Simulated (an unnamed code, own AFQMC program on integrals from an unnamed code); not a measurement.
# GeH2O (singlet): AFQMC on the coupled-cluster ladder at distance Ge1–O2 = 1.333 Å, cc-pVDZ, part 2 of 2

unnamed code, Gaussian basis, and an in-house AFQMC program on its integrals; all values are calculated; cc-pVDZ, frozen cores. The steps go on from the part before.

## (11) Phaseless AFQMC, single-determinant trial on RHF

It reads the integrals that the CCSD(T) run on this determinant wrote.

The run is started by

```sh
> afqmc ham --method phaseless --trial hf --walkers 120 --populations 1 --least-time 40 --time-step 0.005 --steps-per-block 20 --equilibration-blocks 112 --max-blocks 600 --target-error 0.00126 --factor-cut 1e-05 --seed 455 --taylor-order 6
```

What it wrote:

```text
orbitals 36  electrons 6 6  factors 291 of 545
reference energy -2151.15168038 Eh
CCSD correlation -0.28839011 Eh in 11 cycles, weight of the determinant in the CISD state 0.8943
energy of the start -2151.151680 Eh
 block  time / (1/Eh)  mean weight  energy / Eh
     1     0.100  1.0001  -2151.235144
     2     0.200  1.0013  -2151.281089
     3     0.300  1.0016  -2151.329220
     4     0.400  1.0023  -2151.367582
     5     0.500  1.0031  -2151.387529
     6     0.600  1.0021  -2151.387209
     7     0.700  1.0017  -2151.415502
     8     0.800  1.0008  -2151.413449
     9     0.900  0.9998  -2151.433632
    10     1.000  1.0004  -2151.436655
    18     1.800  0.9992  -2151.404985
    35     3.500  1.0020  -2151.472376
    52     5.200  1.0018  -2151.468459
    69     6.900  1.0004  -2151.439647
    86     8.600  0.9993  -2151.444877
   103    10.300  1.0023  -2151.456540
   120    12.000  1.0006  -2151.442930
   137    13.700  0.9985  -2151.459573
   154    15.400  0.9971  -2151.492625
   171    17.100  0.9989  -2151.472783
   188    18.800  1.0014  -2151.446098
   205    20.500  1.0023  -2151.466540
   222    22.200  1.0001  -2151.455348
   239    23.900  0.9990  -2151.468494
   256    25.600  0.9993  -2151.433512
   273    27.300  1.0018  -2151.456029
   290    29.000  0.9980  -2151.410931
   307    30.700  1.0009  -2151.452384
   324    32.400  1.0008  -2151.451010
   341    34.100  1.0005  -2151.422634
   358    35.800  1.0002  -2151.459866
   375    37.500  1.0023  -2151.511717
   392    39.200  1.0002  -2151.474070
   409    40.900  1.0011  -2151.410292
   426    42.600  0.9980  -2151.418638
   443    44.300  1.0008  -2151.424150
   460    46.000  1.0002  -2151.423245
   477    47.700  1.0013  -2151.445696
   494    49.400  1.0017  -2151.412057
   511    51.100  0.9986  -2151.437028
   528    52.800  1.0009  -2151.447580
   545    54.500  0.9994  -2151.456639
   562    56.200  0.9997  -2151.485918
   579    57.900  1.0007  -2151.463309
   596    59.600  0.9998  -2151.455003
   613    61.300  1.0004  -2151.480640
   630    63.000  0.9996  -2151.417088
   647    64.700  1.0011  -2151.451736
   664    66.400  0.9999  -2151.484442
   681    68.100  1.0030  -2151.479169
   698    69.800  0.9988  -2151.435782
blocks merged  error / Eh  count
     1  0.001142  600
     2  0.001502  300
     4  0.001877  150
     8  0.002360  75
    16  0.002668  37
    32  0.003063  18
    64  0.003702  9
energy -2151.451344 +/- 0.003063 Eh
```

Energy -58543.9735 ± 0.0834 eV. Caveats: constraint bias not in the error; error above the target. The error still grows with block length (0.0726 to 0.1007 eV), so the bar may be too small.

## (12) Free-projection AFQMC, CISD trial on RHF

It reads the integrals that the CCSD(T) run on this determinant wrote.

The run is started by

```sh
> afqmc ham --method free --trial cisd --walkers 60 --time-step 0.03 --max-blocks 80 --target-error 0.00042 --factor-cut 1e-05 --seed 8142 --times 0,0.21,0.42,0.81,1.2,1.8,2.4,3 --taylor-order 8
```

What it wrote:

```text
orbitals 36  electrons 6 6  factors 291 of 545
reference energy -2151.15168038 Eh
CCSD correlation -0.28839011 Eh in 11 cycles, weight of the determinant in the CISD state 0.8943
repeat  energy at the last time / Eh  error
    10  -2151.458424  0.003309
    20  -2151.456104  0.001994
    30  -2151.451945  0.002042
    40  -2151.450816  0.001616
    50  -2151.450042  0.001344
    60  -2151.449917  0.001207
    70  -2151.449827  0.001101
    80  -2151.449532  0.000984
time / (1/Eh)  energy / Eh  error  mean overlap
  0.00  -2151.438655  0.000365  1.1163
  0.21  -2151.444150  0.000380  1.1160
  0.42  -2151.445919  0.000381  1.1175
  0.81  -2151.448000  0.000422  1.1082
  1.20  -2151.447701  0.000431  1.1164
  1.80  -2151.448316  0.000574  1.1220
  2.40  -2151.448304  0.000674  1.1542
  3.00  -2151.449532  0.000984  1.1551
energy -2151.449532 +/- 0.000984 Eh
```

Energy -58543.9242 ± 0.0268 eV. Caveats: remainder of the start not in the error; error above the target.

## (13) Phaseless AFQMC, single-determinant trial on RHF (settings varied)

It reads the integrals that the CCSD(T) run on this determinant wrote.

The run is started by

```sh
> afqmc ham --method phaseless --trial hf --walkers 160 --populations 1 --least-time 40 --time-step 0.01 --steps-per-block 5 --equilibration-blocks 120 --max-blocks 400 --target-error 0.00084 --factor-cut 1e-05 --seed 5072 --taylor-order 4
```

What it wrote:

```text
orbitals 36  electrons 6 6  factors 291 of 545
reference energy -2151.15168038 Eh
CCSD correlation -0.28839011 Eh in 11 cycles, weight of the determinant in the CISD state 0.8943
energy of the start -2151.151680 Eh
 block  time / (1/Eh)  mean weight  energy / Eh
     1     0.050  1.0000  -2151.200715
     2     0.100  1.0038  -2151.236189
     3     0.150  1.0065  -2151.254285
     4     0.200  1.0009  -2151.274778
     5     0.250  1.0071  -2151.308745
     6     0.300  1.0062  -2151.321374
     7     0.350  0.9996  -2151.331017
     8     0.400  1.0043  -2151.340775
     9     0.450  0.9992  -2151.362548
    10     0.500  1.0055  -2151.362362
    14     0.700  1.0073  -2151.400937
    27     1.350  1.0004  -2151.435197
    40     2.000  0.9953  -2151.428257
    53     2.650  1.0003  -2151.429431
    66     3.300  1.0021  -2151.458412
    79     3.950  0.9983  -2151.511982
    92     4.600  1.0000  -2151.457598
   105     5.250  1.0043  -2151.466993
   118     5.900  1.0007  -2151.436226
   131     6.550  1.0034  -2151.447765
   144     7.200  0.9999  -2151.445018
   157     7.850  1.0000  -2151.465321
   170     8.500  1.0016  -2151.476214
   183     9.150  0.9987  -2151.454237
   196     9.800  0.9988  -2151.459169
   209    10.450  1.0046  -2151.460207
   222    11.100  0.9984  -2151.484205
   235    11.750  0.9995  -2151.454001
   248    12.400  1.0047  -2151.462861
   261    13.050  0.9951  -2151.450593
   274    13.700  1.0032  -2151.450854
   287    14.350  1.0002  -2151.438156
   300    15.000  0.9970  -2151.431430
   313    15.650  0.9979  -2151.433507
   326    16.300  1.0032  -2151.449910
   339    16.950  0.9971  -2151.421189
   352    17.600  1.0005  -2151.445298
   365    18.250  0.9991  -2151.467342
   378    18.900  0.9959  -2151.427683
   391    19.550  1.0041  -2151.467739
   404    20.200  1.0012  -2151.471087
   417    20.850  1.0037  -2151.458172
   430    21.500  1.0034  -2151.441199
   443    22.150  0.9985  -2151.440639
   456    22.800  1.0026  -2151.445039
   469    23.450  0.9962  -2151.420973
   482    24.100  0.9974  -2151.436098
   495    24.750  1.0035  -2151.460819
   508    25.400  0.9999  -2151.461644
blocks merged  error / Eh  count
     1  0.000988  400
     2  0.001321  200
     4  0.001741  100
     8  0.002198  50
    16  0.002393  25
    32  0.002659  12
energy -2151.451162 +/- 0.002393 Eh
```

Energy -58543.9685 ± 0.0651 eV. The run doesn't count as converged. Caveats: constraint bias not in the error; error not settled; error above the target.

## (14) UHF

Input file in.yaml:

```yaml
crystal:
  periodic: [false, false, false]
  atoms:
    - {symbol: Ge, position_ang: [0.000000, 0.000000, 0.216374]}
    - {symbol: O, position_ang: [0.000000, 0.000000, -1.116626]}
    - {symbol: H, position_ang: [0.000000, 1.286605, 1.065489]}
    - {symbol: H, position_ang: [0.000000, -1.286605, 1.065489]}
basis:
  gaussian: {orbitals: cc-pVDZ}
magnetization: {spin_polarized: true, initial_magnetization: 0}
hamiltonian: {xc: hf}
output: {orbitals: {seedname: orbitals}}
```

The run is started by

```sh
> dft run in.yaml --threads 1 --pin off --events-out ev --progress --plain --max-ram 1382MiB
```

What it wrote:

```text
Functional definition: HF
  name "HF"
  cite "Fock, Z. Phys. 61, 126 (1930) doi:10.1007/BF01340294"
  parent pbe
  exchange = exact_x
  correlation = 0
545 factors; integrals over basis functions are off by at most 1.1e-3 eV
mean field evaluation 1: about -58531.7503 eV, gradient 3.2e1 eV
mean field evaluation 2: about -58531.7579 eV, gradient 3.2e1 eV
mean field evaluation 4: about -58535.7958 eV, gradient 1.5e0 eV
mean field evaluation 8: about -58535.8192 eV, gradient 6.3e-4 eV
mean field -58535.81924861 eV, -2151.1516803829 hartree, gradient 2.9e-6 eV, S^2 0.000000; 0 other end points of the search recorded, 0 dependent functions left out
reference -58535.81924861 eV, -2151.1516803829 hartree; 21, 21 occupied and 30, 30 virtual orbitals, 545 factors
Total energy: -58535.81924861 eV, -2151.1516803829 hartree
```

Run time: 0.72 s. Hardware: 1 thread of Intel Xeon 6975P-C (Granite Rapids), shared host.

From the report: ⟨S²⟩ of the determinant 0.000 (pure singlet: 0.00).

## (15) All levels side by side

On the RHF determinant, counted from CCSDT(Q) (a yardstick, not exact):

```tsv
level	energy (eV)	from CCSDT(Q) (kJ/mol)	statistical error (kJ/mol)
HF	-58535.8192	+780.3	
MP2	-58543.2431	+64.0	
CCSD	-58543.6668	+23.2	
CCSD(T)	-58543.8653	+4.0	
CCSDT(Q)	-58543.9067	0.0	
Phaseless AFQMC, CISD trial, step 0.005, 60 walkers	-58543.8983	+0.8	1.5
Phaseless AFQMC, single-determinant trial, step 0.005, 120 walkers	-58543.9735	-6.4	8.0
Free-projection AFQMC, CISD trial, step 0.03, 60 walkers	-58543.9242	-1.7	2.6
```

The functionals' totals stand on their own zeros and serve differences with other points: PBE -58580.373 eV; r2SCAN -58589.938 eV; PBE0 -58581.888 eV; B3LYP -58592.474 eV; wB97M-V -58587.358 eV; B2PLYP -58578.061 eV.

## (16) What came out

What follows sums up all 2 parts.

| quantity | value |
| --- | --- |
| CCSD(T) on RHF from CCSDT(Q) | +4.0 kJ/mol |
| Phaseless AFQMC, CISD trial on RHF from CCSDT(Q) | +0.8 ± 1.5 kJ/mol |
| Phaseless AFQMC, single-determinant trial on RHF from CCSDT(Q) | -6.4 ± 8.0 kJ/mol |
| Free-projection AFQMC, CISD trial on RHF from CCSDT(Q) | -1.7 ± 2.6 kJ/mol |

On RHF the phaseless walk with the CISD trial lies +0.8 kJ/mol from CCSDT(Q), within three error bars. Free projection has no constraint; at the last time it gives -1.7 ± 2.6 kJ/mol. Error bars are statistical and leave out the constraint, the time step and what remains of the start.
